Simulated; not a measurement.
# As2H3 (doublet): correlated methods under varied settings at distance As1–As2 = 1.913 Å

What do other methods and options give for As2H3 (doublet) at this geometry, and how long do they take?

Method: the settings change from run to run; program: unnamed code, Gaussian basis.

34 further runs of the same task are left out: 5 for a known fault of the program, 22 that didn't finish, 7 set aside as unsound or not needed.

### Step 1. What is computed

The geometry derives from a PBE0/def2-TZVP stationary point (not a proven minimum). One bond is set to the value named and the two fragments are kept rigid. No spin-orbit coupling is included. The filled d shell of As may be among the frozen orbitals whatever the setting's name suggests; the logs give the count.

5 atoms, charge 0, spin multiplicity 2.

Atoms are counted from 1 here; the program's logs count them from 0.

Bond lengths: As1–As2 1.913 Å, As1–H3 1.524 Å, As1–H4 1.522 Å, As2–H5 1.528 Å. Angles: As2–As1–H3 95.2°, As2–As1–H4 93.7°, H3–As1–H4 92.9°, As1–As2–H5 90.7°.

### Step 2. CCSD on UHF/cc-pVDZ

in.yaml

```yaml
crystal:
  periodic: [false, false, false]
  atoms:
    - {symbol: As, position_ang: [0.038104, 0.021288, 0.947857]}
    - {symbol: As, position_ang: [-0.013654, -0.032889, -0.963675]}
    - {symbol: H, position_ang: [-1.302369, 0.728981, 1.101462]}
    - {symbol: H, position_ang: [-0.585780, -1.358509, 1.100889]}
    - {symbol: H, position_ang: [0.070807, 1.491864, -1.026578]}
basis:
  gaussian: {orbitals: cc-pVDZ}
magnetization: {spin_polarized: true, initial_magnetization: 1}
hamiltonian: {pseudopotentials: {relativity: none}}
correlation: {method: ccsd, electrons: outside_noble_gas}
```

Started as:

```sh
$ dft run in.yaml --threads 1 --pin off --events-out ev --progress --plain --max-ram 2393MiB
```

Output:

```text
Functional definition: HF
  name "HF"
  cite "Fock, Z. Phys. 61, 126 (1930) doi:10.1007/BF01340294"
  parent pbe
  exchange = exact_x
  correlation = 0
787 factors; integrals over basis functions are off by at most 1.1e-3 eV
mean field evaluation 1: about -121632.8514 eV, gradient 8.3e0 eV
mean field evaluation 2: about -121632.8540 eV, gradient 8.3e0 eV
mean field evaluation 4: about -121633.7331 eV, gradient 1.3e0 eV
mean field evaluation 8: about -121633.7789 eV, gradient 3.2e-3 eV
mean field evaluation 16: about -121633.7722 eV, gradient 2.6e-1 eV
mean field evaluation 32: about -121630.9820 eV, gradient 2.6e-3 eV
mean field -121633.77880854 eV, -4469.9589248773 hartree, gradient 4.0e-6 eV, S^2 0.769275; 1 other end points of the search recorded, 0 dependent functions left out
determinant -121633.77880854 eV, -4469.9589248773 hartree, with singles and doubles -121640.40894572 eV, -4470.2025779246 hartree
determinant -121630.98197259 eV, -4469.8561430521 hartree, with singles and doubles -121637.73791974 eV, -4470.1044195306 hartree
28 core orbitals not correlated: weight in the atoms' cores, before any rotation towards them, 0.999 or more for the frozen orbitals, at most 0.001 for the correlated occupied ones
reference -121633.77880854 eV, -4469.9589248773 hartree; 7, 6 occupied and 34, 35 virtual orbitals, 787 factors
second order -5.63427491 eV of doubles, -0.00000000 eV of singles
cycle   1  -6.63020412 eV  change   -6.7e-5 eV  update   8.9e-4
cycle   2  -6.63035582 eV  change   -1.5e-4 eV  update   6.8e-4
cycle   3  -6.63027552 eV  change    8.0e-5 eV  update   2.6e-4
cycle   4  -6.63026014 eV  change    1.5e-5 eV  update   1.3e-4
cycle   5  -6.63039664 eV  change   -1.4e-4 eV  update   4.1e-5
cycle   6  -6.63041202 eV  change   -1.5e-5 eV  update   1.9e-5
cycle   7  -6.63038530 eV  change    2.7e-5 eV  update   8.4e-6
cycle   8  -6.63038239 eV  change    2.9e-6 eV  update   2.0e-6
Total energy: -121640.40919093 eV, -4470.2025869358 hartree
```

It took 6.5 s on 1 thread of Arm Neoverse V1, shared host.

From the report: ⟨S²⟩ of the determinant 0.769 (pure doublet: 0.75); correlation -6.6304 eV; T1 0.016; largest double amplitude 0.03.

### Step 3. NEVPT2(7,6)/STO-3G

Changes to in.yaml since step 2:

```diff
@@ -9,5 +9,5 @@
 basis:
-  gaussian: {orbitals: cc-pVDZ}
-magnetization: {spin_polarized: true, initial_magnetization: 1}
-hamiltonian: {pseudopotentials: {relativity: none}}
-correlation: {method: ccsd, electrons: outside_noble_gas}
+  gaussian: {orbitals: STO-3G, point_charges: [{charge: -1.00, position_ang: [4.662, 0.609, -0.629]}]}
+magnetization: {spin_polarized: false, initial_magnetization: 1}
+correlation: {method: sc_nevpt2, electrons: outside_noble_gas, active_space: {window: {electrons: 7, orbitals: 6}}}
+scf: {lower_state_search: full}
```

The command is unchanged.

Output:

```text
Functional definition: HF
  name "HF"
  cite "Fock, Z. Phys. 61, 126 (1930) doi:10.1007/BF01340294"
  parent pbe
  exchange = exact_x
  correlation = 0
405 factors; integrals over basis functions are off by at most 1.9e-5 eV
mean field evaluation 1: about -120279.0670 eV, gradient 7.4e0 eV
mean field evaluation 2: about -120279.0845 eV, gradient 7.4e0 eV
mean field evaluation 4: about -120279.5382 eV, gradient 5.7e-1 eV
mean field evaluation 8: about -120279.5446 eV, gradient 2.4e-6 eV
mean field evaluation 16: about -120209.3485 eV, gradient 4.5e1 eV
mean field evaluation 32: about -120279.4667 eV, gradient 1.9e0 eV
mean field evaluation 64: about -120212.3914 eV, gradient 4.8e1 eV
mean field -120279.54462594 eV, -4420.1917365997 hartree, gradient 3.3e-6 eV, S^2 0.750000; 6 other end points of the search recorded, 0 dependent functions left out
reference -120279.54462594 eV, -4420.1917365997 hartree; 35, 34 occupied and 4, 5 virtual orbitals, 405 factors
state -120280.63048576 eV, -4420.2316412119 hartree
state -120280.63048576 eV, -4420.2316412119 hartree; corrected -120281.35697592 eV, -4420.2583392332 hartree
state -120280.62156994 eV, -4420.2313135618 hartree
state -120280.62156994 eV, -4420.2313135618 hartree; corrected -120281.35381888 eV, -4420.2582232140 hartree
state -120280.63048576 eV, -4420.2316412119 hartree; corrected -120281.35697592 eV, -4420.2583392332 hartree
the orbitals are reached from a further start. From the first start the search ends at -120280.62148763 eV, -4420.2313105370 hartree
Total energy: -120281.35697592 eV, -4420.2583392332 hartree
```

It took 4.5 s on 1 thread of Arm Neoverse V1, shared host.

From the report: 300 determinants; active occupations 2.00, 1.97, 1.96, 1.00, 0.04, 0.03.

### Step 4. CCSD on ROHF/def2-mTZVP

in.yaml

```yaml
crystal:
  periodic: [false, false, false]
  atoms:
    - {symbol: As, position_ang: [0.038104, 0.021288, 0.947857]}
    - {symbol: As, position_ang: [-0.013654, -0.032889, -0.963675]}
    - {symbol: H, position_ang: [-1.302369, 0.728981, 1.101462]}
    - {symbol: H, position_ang: [-0.585780, -1.358509, 1.100889]}
    - {symbol: H, position_ang: [0.070807, 1.491864, -1.026578]}
basis:
  gaussian: {orbitals: def2-mTZVP}
magnetization: {spin_polarized: false, initial_magnetization: 1}
hamiltonian: {pseudopotentials: {relativity: scalar}}
correlation: {method: ccsd, electrons: outside_noble_gas}
accuracy: high
output: {forces: true}
```

Launched as before.

Output:

```text
Functional definition: HF
  name "HF"
  cite "Fock, Z. Phys. 61, 126 (1930) doi:10.1007/BF01340294"
  parent pbe
  exchange = exact_x
  correlation = 0
1411 factors; integrals over basis functions are off by at most 4.8e-9 eV
mean field evaluation 1: about -122693.0543 eV, gradient 1.1e1 eV
mean field evaluation 2: about -122693.4348 eV, gradient 1.1e1 eV
mean field evaluation 4: about -122694.2963 eV, gradient 2.4e0 eV
mean field evaluation 8: about -122694.3346 eV, gradient 2.4e-1 eV
mean field evaluation 16: about -122694.3356 eV, gradient 2.3e-8 eV
mean field evaluation 32: about -122691.4994 eV, gradient 7.5e-1 eV
mean field -122694.33563396 eV, -4508.9336693405 hartree, gradient 4.1e-8 eV, S^2 0.750000; 1 other end points of the search recorded, 0 dependent functions left out
mean field evaluation 64: about -122693.0623 eV, gradient 8.4e0 eV
determinant -122694.33563396 eV, -4508.9336693405 hartree, with singles and doubles -122700.77714799 eV, -4509.1703906149 hartree
determinant -122691.50257354 eV, -4508.8295562901 hartree, with singles and doubles -122698.08644378 eV, -4509.0715090589 hartree
28 core orbitals not correlated: weight in the atoms' cores, before any rotation towards them, 0.999 or more for the frozen orbitals, at most 0.001 for the correlated occupied ones
reference -122694.33563396 eV, -4508.9336693405 hartree; 7, 6 occupied and 46, 47 virtual orbitals, 1411 factors
second order -5.43837580 eV of doubles, -0.06606300 eV of singles
cycle   1  -6.41466273 eV  change   -3.1e-1 eV  update   1.5e-2
cycle   2  -6.42695091 eV  change   -1.2e-2 eV  update   3.8e-3
cycle   3  -6.42827155 eV  change   -1.3e-3 eV  update   1.4e-3
cycle   4  -6.42866454 eV  change   -3.9e-4 eV  update   6.7e-4
cycle   5  -6.42861206 eV  change    5.2e-5 eV  update   3.3e-4
cycle   6  -6.42875403 eV  change   -1.4e-4 eV  update   1.2e-4
cycle   7  -6.42880346 eV  change   -4.9e-5 eV  update   5.7e-5
cycle   8  -6.42879381 eV  change    9.6e-6 eV  update   2.7e-5
cycle   9  -6.42878714 eV  change    6.7e-6 eV  update   1.2e-5
cycle  10  -6.42878684 eV  change    3.0e-7 eV  update   4.7e-6
cycle  11  -6.42878707 eV  change   -2.4e-7 eV  update   1.8e-6
cycle  12  -6.42878744 eV  change   -3.7e-7 eV  update   6.5e-7
cycle  13  -6.42878727 eV  change    1.7e-7 eV  update   2.4e-7
cycle  14  -6.42878727 eV  change    3.4e-9 eV  update   9.6e-8
cycle  15  -6.42878727 eV  change    3.1e-9 eV  update   4.8e-8
cycle  16  -6.42878727 eV  change   -3.7e-9 eV  update   2.9e-8
cycle  17  -6.42878738 eV  change   -1.1e-7 eV  update   7.9e-8
cycle  18  -6.42878740 eV  change   -2.1e-8 eV  update   2.5e-8
cycle  19  -6.42878741 eV  change   -8.1e-9 eV  update   7.2e-9
cycle  20  -6.42878741 eV  change  -9.9e-10 eV  update   2.6e-9
cycle  21  -6.42878741 eV  change  -5.4e-10 eV  update  9.2e-10
the calculation of the forces begins
Total energy: -122700.76442137 eV, -4509.1699229202 hartree
Relativity: scalar
Atom 0 at     0.038104     0.021288     0.947857 Å, force    -0.066070    -0.014832    14.502515 eV/Å
Atom 1 at    -0.013654    -0.032889    -0.963675 Å, force     0.129818    -0.203432   -15.246710 eV/Å
Atom 2 at    -1.302369     0.728981     1.101462 Å, force    -0.206013     0.230795     0.642865 eV/Å
Atom 3 at    -0.585780    -1.358509     1.100889 Å, force     0.074904    -0.216477     0.505714 eV/Å
Atom 4 at     0.070807     1.491864    -1.026578 Å, force     0.067362     0.203946    -0.404384 eV/Å
Dipole moment:    -0.109917     0.051186     0.134978 e Å
```

Wall time 37 s (1 thread of Arm Neoverse V1, shared host); peak memory 0.46 GiB.

From the report: correlation -6.4288 eV; T1 0.022; largest double amplitude 0.03.

### Step 5. BCCD(T) on UHF/cc-pVDZ

in.yaml

```yaml
crystal:
  periodic: [false, false, false]
  atoms:
    - {symbol: As, position_ang: [0.038104, 0.021288, 0.947857]}
    - {symbol: As, position_ang: [-0.013654, -0.032889, -0.963675]}
    - {symbol: H, position_ang: [-1.302369, 0.728981, 1.101462]}
    - {symbol: H, position_ang: [-0.585780, -1.358509, 1.100889]}
    - {symbol: H, position_ang: [0.070807, 1.491864, -1.026578]}
basis:
  gaussian: {orbitals: cc-pVDZ, point_charges: [{charge: -1.00, position_ang: [2.984, 0.070, 0.486]}]}
magnetization: {spin_polarized: true, initial_magnetization: 1}
correlation: {method: bccd_t, electrons: outside_noble_gas}
```

Same command.

Output:

```text
Functional definition: HF
  name "HF"
  cite "Fock, Z. Phys. 61, 126 (1930) doi:10.1007/BF01340294"
  parent pbe
  exchange = exact_x
  correlation = 0
787 factors; integrals over basis functions are off by at most 1.1e-3 eV
mean field evaluation 1: about -121633.1334 eV, gradient 9.3e0 eV
mean field evaluation 2: about -121633.1362 eV, gradient 9.3e0 eV
mean field evaluation 4: about -121634.1352 eV, gradient 1.5e0 eV
mean field evaluation 8: about -121634.2068 eV, gradient 6.8e-2 eV
mean field evaluation 16: about -121634.1834 eV, gradient 6.5e-1 eV
mean field evaluation 32: about -121631.1913 eV, gradient 2.1e-2 eV
mean field -121634.20708413 eV, -4469.9746637150 hartree, gradient 6.2e-6 eV, S^2 0.768920; 1 other end points of the search recorded, 0 dependent functions left out
determinant -121634.20708413 eV, -4469.9746637150 hartree, with singles and doubles -121640.83629739 eV, -4470.2182828089 hartree
determinant -121631.19131080 eV, -4469.8638360894 hartree, with singles and doubles -121637.98832856 eV, -4470.1136218847 hartree
28 core orbitals not correlated: weight in the atoms' cores, before any rotation towards them, 0.999 or more for the frozen orbitals, at most 0.001 for the correlated occupied ones
reference -121634.20708413 eV, -4469.9746637150 hartree; 7, 6 occupied and 34, 35 virtual orbitals, 787 factors
second order -5.62167002 eV of doubles, -0.00000000 eV of singles
cycle   1  -6.62180714 eV  change    7.4e-3 eV  update   4.4e-3
cycle   2  -6.62165215 eV  change    1.5e-4 eV  update   1.6e-3
cycle   3  -6.62115427 eV  change    5.0e-4 eV  update   1.0e-3
cycle   4  -6.62117721 eV  change   -2.3e-5 eV  update   5.9e-4
cycle   5  -6.62131655 eV  change   -1.4e-4 eV  update   2.3e-4
cycle   6  -6.62126377 eV  change    5.3e-5 eV  update   1.0e-4
cycle   7  -6.62126556 eV  change   -1.8e-6 eV  update   4.2e-5
cycle   8  -6.62126865 eV  change   -3.1e-6 eV  update   1.6e-5
perturbative correction -0.20048401 eV, -0.0073676515 hartree
Total energy: -121641.02883679 eV, -4470.2253585014 hartree
```

It took 7.5 s on 1 thread of Arm Neoverse V1, shared host.

From the report: ⟨S²⟩ of the determinant 0.769 (pure doublet: 0.75); correlation -6.8218 eV; largest double amplitude 0.03.

### Step 6. CCSDT(Q)/B on UHF/STO-3G

Changes to in.yaml since step 5:

```diff
@@ -9,4 +9,6 @@
 basis:
-  gaussian: {orbitals: cc-pVDZ, point_charges: [{charge: -1.00, position_ang: [2.984, 0.070, 0.486]}]}
+  gaussian: {orbitals: STO-3G}
 magnetization: {spin_polarized: true, initial_magnetization: 1}
-correlation: {method: bccd_t, electrons: outside_noble_gas}
+correlation: {method: ccsdt_q_b, electrons: outside_noble_gas}
+scf: {lower_state_search: full}
+output: {forces: true}
```

The command is unchanged.

Output:

```text
Functional definition: HF
  name "HF"
  cite "Fock, Z. Phys. 61, 126 (1930) doi:10.1007/BF01340294"
  parent pbe
  exchange = exact_x
  correlation = 0
527 factors; integrals over basis functions are off by at most 7.8e-8 eV
mean field evaluation 1: about -120279.0451 eV, gradient 6.0e0 eV
mean field evaluation 2: about -120279.0630 eV, gradient 6.0e0 eV
mean field evaluation 4: about -120279.5666 eV, gradient 7.5e-1 eV
mean field evaluation 8: about -120279.5865 eV, gradient 3.4e-3 eV
mean field evaluation 16: about -120245.6264 eV, gradient 1.1e2 eV
mean field evaluation 32: about -120268.2034 eV, gradient 1.4e1 eV
mean field evaluation 64: about -120276.5126 eV, gradient 5.0e-2 eV
mean field -120279.58648859 eV, -4420.1932750238 hartree, gradient 4.4e-6 eV, S^2 0.760577; 4 other end points of the search recorded, 0 dependent functions left out
determinant -120279.58648859 eV, -4420.1932750238 hartree, with singles and doubles -120281.67997730 eV, -4420.2702093150 hartree
determinant -120276.51209904 eV, -4420.0802932916 hartree, with singles and doubles -120278.63213992 eV, -4420.1582033569 hartree
28 core orbitals not correlated: weight in the atoms' cores, before any rotation towards them, 0.976 or more for the frozen orbitals, at most 0.018 for the correlated occupied ones
reference -120279.58648859 eV, -4420.1932750238 hartree; 7, 6 occupied and 4, 5 virtual orbitals, 527 factors
second order -1.40877438 eV of doubles, -0.00000000 eV of singles
cycle   1  -1.83757110 eV  change   -4.3e-1 eV  update   6.1e-2
cycle   2  -2.10069357 eV  change   -2.6e-1 eV  update   2.7e-2
cycle   3  -2.11325396 eV  change   -1.3e-2 eV  update   7.1e-3
cycle   4  -2.11658450 eV  change   -3.3e-3 eV  update   3.2e-3
cycle   5  -2.11641865 eV  change    1.7e-4 eV  update   1.4e-3
cycle   6  -2.11600483 eV  change    4.1e-4 eV  update   5.6e-4
cycle   7  -2.11626933 eV  change   -2.6e-4 eV  update   2.2e-4
cycle   8  -2.11636392 eV  change   -9.5e-5 eV  update   1.0e-4
cycle   9  -2.11628911 eV  change    7.5e-5 eV  update   4.2e-5
cycle  10  -2.11629288 eV  change   -3.8e-6 eV  update   1.7e-5
cycle  11  -2.11629016 eV  change    2.7e-6 eV  update   7.2e-6
cycle  12  -2.11629324 eV  change   -3.1e-6 eV  update   2.8e-6
cycle  13  -2.11629186 eV  change    1.4e-6 eV  update   1.1e-6
cycle  14  -2.11629115 eV  change    7.1e-7 eV  update   3.8e-7
perturbative correction -0.00055853 eV, -0.0000205257 hartree
the calculation of the forces begins
Total energy: -120281.70333827 eV, -4420.2710678148 hartree
Atom 0 at     0.038104     0.021288     0.947857 Å, force    -1.079361    -0.669433    15.622262 eV/Å
Atom 1 at    -0.013654    -0.032889    -0.963675 Å, force     0.310359     0.854177   -16.341857 eV/Å
Atom 2 at    -1.302369     0.728981     1.101462 Å, force     0.402286    -0.073795     0.655216 eV/Å
Atom 3 at    -0.585780    -1.358509     1.100889 Å, force     0.383240     0.512187     0.624170 eV/Å
Atom 4 at     0.070807     1.491864    -1.026578 Å, force    -0.016525    -0.623137    -0.559791 eV/Å
Dipole moment:    -0.157734     0.083152     0.129223 e Å
```

Run time: 13 s. Hardware: 1 thread of Arm Neoverse V1, shared host.

From the report: ⟨S²⟩ of the determinant 0.761 (pure doublet: 0.75); correlation -2.1168 eV; T1 0.010; largest double amplitude 0.05.

### Step 7. CISD/def2-SVPD

Changes to in.yaml since step 6:

```diff
@@ -9,6 +9,5 @@
 basis:
-  gaussian: {orbitals: STO-3G}
-magnetization: {spin_polarized: true, initial_magnetization: 1}
-correlation: {method: ccsdt_q_b, electrons: outside_noble_gas}
-scf: {lower_state_search: full}
-output: {forces: true}
+  gaussian: {orbitals: def2-SVPD}
+magnetization: {spin_polarized: false, initial_magnetization: 1}
+correlation: {active_space: {ras: {orbitals: [6, 1, 65], electrons: 13, max_holes: 2, max_particles: 2}, fixed_orbitals: true}}
+accuracy: high
```

Launched as before.

Output:

```text
Functional definition: HF
  name "HF"
  cite "Fock, Z. Phys. 61, 126 (1930) doi:10.1007/BF01340294"
  parent pbe
  exchange = exact_x
  correlation = 0
1929 factors; integrals over basis functions are off by at most 4.4e-9 eV
mean field evaluation 1: about -121619.3685 eV, gradient 1.1e1 eV
mean field evaluation 2: about -121619.3956 eV, gradient 1.1e1 eV
mean field evaluation 4: about -121620.1864 eV, gradient 2.2e0 eV
mean field evaluation 8: about -121620.2258 eV, gradient 2.5e-1 eV
mean field -121620.22715864 eV, -4469.4609109293 hartree, gradient 4.1e-8 eV, S^2 0.750000; 0 other end points of the search recorded, 0 dependent functions left out
reference -121620.22715864 eV, -4469.4609109293 hartree; 35, 34 occupied and 65, 66 virtual orbitals, 1929 factors
state -121626.69423775 eV, -4469.6985717028 hartree
Total energy: -121626.69423775 eV, -4469.6985717028 hartree
```

Wall time 42 s (1 thread of Arm Neoverse V1, shared host); peak memory 0.44 GiB.

From the report: 395,142 determinants.

### Step 8. CCSD(T) on ROHF/cc-pVDZ

Changes to in.yaml since step 7:

```diff
@@ -9,5 +9,6 @@
 basis:
-  gaussian: {orbitals: def2-SVPD}
+  gaussian: {orbitals: cc-pVDZ}
 magnetization: {spin_polarized: false, initial_magnetization: 1}
-correlation: {active_space: {ras: {orbitals: [6, 1, 65], electrons: 13, max_holes: 2, max_particles: 2}, fixed_orbitals: true}}
-accuracy: high
+correlation: {method: ccsd_t, electrons: outside_noble_gas}
+scf: {lower_state_search: off}
+output: {forces: true}
```

The command is unchanged.

Output:

```text
Functional definition: HF
  name "HF"
  cite "Fock, Z. Phys. 61, 126 (1930) doi:10.1007/BF01340294"
  parent pbe
  exchange = exact_x
  correlation = 0
these checks for a lower state are left out or cut short: starts, cluster_reference, orbital_swaps, neighbouring_geometries, increment
787 factors; integrals over basis functions are off by at most 1.1e-3 eV
mean field evaluation 1: about -121632.8454 eV, gradient 1.1e1 eV
mean field evaluation 2: about -121632.8479 eV, gradient 1.1e1 eV
mean field evaluation 4: about -121633.6215 eV, gradient 1.6e0 eV
mean field evaluation 8: about -121633.6529 eV, gradient 1.3e-3 eV
mean field -121633.65289906 eV, -4469.9542977892 hartree, gradient 1.4e-6 eV, S^2 0.750000; 0 other end points of the search recorded, 0 dependent functions left out
28 core orbitals not correlated: weight in the atoms' cores, before any rotation towards them, 0.999 or more for the frozen orbitals, at most 0.001 for the correlated occupied ones
reference -121633.65289906 eV, -4469.9542977892 hartree; 7, 6 occupied and 34, 35 virtual orbitals, 787 factors
second order -5.70818747 eV of doubles, -0.06709362 eV of singles
cycle   1  -6.46996739 eV  change   -6.9e-1 eV  update   7.0e-2
cycle   2  -6.73029196 eV  change   -2.6e-1 eV  update   2.5e-2
cycle   3  -6.75347768 eV  change   -2.3e-2 eV  update   9.9e-3
cycle   4  -6.75172925 eV  change    1.7e-3 eV  update   5.0e-3
cycle   5  -6.75126474 eV  change    4.6e-4 eV  update   2.2e-3
cycle   6  -6.75132173 eV  change   -5.7e-5 eV  update   8.0e-4
cycle   7  -6.75149462 eV  change   -1.7e-4 eV  update   3.9e-4
cycle   8  -6.75153413 eV  change   -4.0e-5 eV  update   2.0e-4
cycle   9  -6.75148763 eV  change    4.6e-5 eV  update   8.8e-5
cycle  10  -6.75150938 eV  change   -2.2e-5 eV  update   3.7e-5
cycle  11  -6.75150495 eV  change    4.4e-6 eV  update   1.5e-5
cycle  12  -6.75150350 eV  change    1.5e-6 eV  update   6.0e-6
cycle  13  -6.75149881 eV  change    4.7e-6 eV  update   2.2e-6
cycle  14  -6.75149866 eV  change    1.5e-7 eV  update   7.8e-7
perturbative correction -0.19480153 eV, -0.0071588243 hartree
the calculation of the forces begins
Total energy: -121640.59919925 eV, -4470.2095696130 hartree
Atom 0 at     0.038104     0.021288     0.947857 Å, force    -0.085519     0.045355    15.578821 eV/Å
Atom 1 at    -0.013654    -0.032889    -0.963675 Å, force     0.108735    -0.229729   -16.371981 eV/Å
Atom 2 at    -1.302369     0.728981     1.101462 Å, force    -0.186430     0.246425     0.652800 eV/Å
Atom 3 at    -0.585780    -1.358509     1.100889 Å, force     0.098833    -0.214663     0.495571 eV/Å
Atom 4 at     0.070807     1.491864    -1.026578 Å, force     0.064380     0.152613    -0.355211 eV/Å
Dipole moment:    -0.092327     0.044185     0.135378 e Å
Checks for a lower state left out: starts, cluster_reference, orbital_swaps, neighbouring_geometries, increment
```

Wall time 10 s (1 thread of Arm Neoverse V1, shared host).

From the report: correlation -6.9463 eV; T1 0.020; largest double amplitude 0.03.

(Part 1 of 2 ends here.)
